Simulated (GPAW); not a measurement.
The system is AgAu3.

```
Au Ag
1.0
     4.12163    0.00000    0.00000
     0.00000    4.12163    0.00000
     0.00000    0.00000    4.12163
Au Ag
3 1
Direct
  0.00000 0.00000 0.50000
  0.00000 0.50000 0.00000
  0.50000 0.00000 0.00000
  0.50000 0.50000 0.50000
```

The cell comes from a database or a generator and needn't be the stable form of this composition.

```yaml
Program: GPAW 26.7.0
Task: relaxation of cell and atoms
Functional: PBEsol
Potentials_or_basis: PAW data sets generated in the run's folder for this functional
Cutoff: 600 eV
Basis: pw
k_mesh: 6 × 6 × 6
Occupations: fermi-dirac, width 0.05 eV
Spin: no spin polarisation
```

At the start: pressure -3.6 GPa; volume 17.50 Å³/atom.

**Question.** Where does the relaxation end?

**Answer.** Over 3 steps the energy falls by 4.6 meV/atom and the volume is 17.08 Å³/atom (-2.4 %); space group Pm-3m (No. 221, to 0.05 Å).

Step by step:
```tsv
step	energy change (eV)	largest force (eV/Å)	pressure (GPa)	volume (Å³)
1	0.0000	0.0000	-3.55	70.02
2	-0.0059	0.0000	-2.97	69.73
3	-0.0184	0.0000	0.15	68.31
```

Final structure:
```
Au Ag
1.0
     4.08777    0.00000    0.00000
     0.00000    4.08777    0.00000
     0.00000    0.00000    4.08777
Au Ag
3 1
Cartesian
  0.0000 0.0000 2.0439
  0.0000 2.0439 0.0000
  2.0439 0.0000 0.0000
  2.0439 2.0439 2.0439
```

Caveat: with this Au data set, volumes or pressures lay over 1.5 % or 2 GPa off other programs in two to four cells of ten; the real-space grid changes only in steps as the cell moves.

Time and hardware: the PBEsol cell relaxation behind this (4 atoms in its input) took 2.1 min of wall time on one thread of Arm Neoverse V1. The host was shared, so the time is rough.
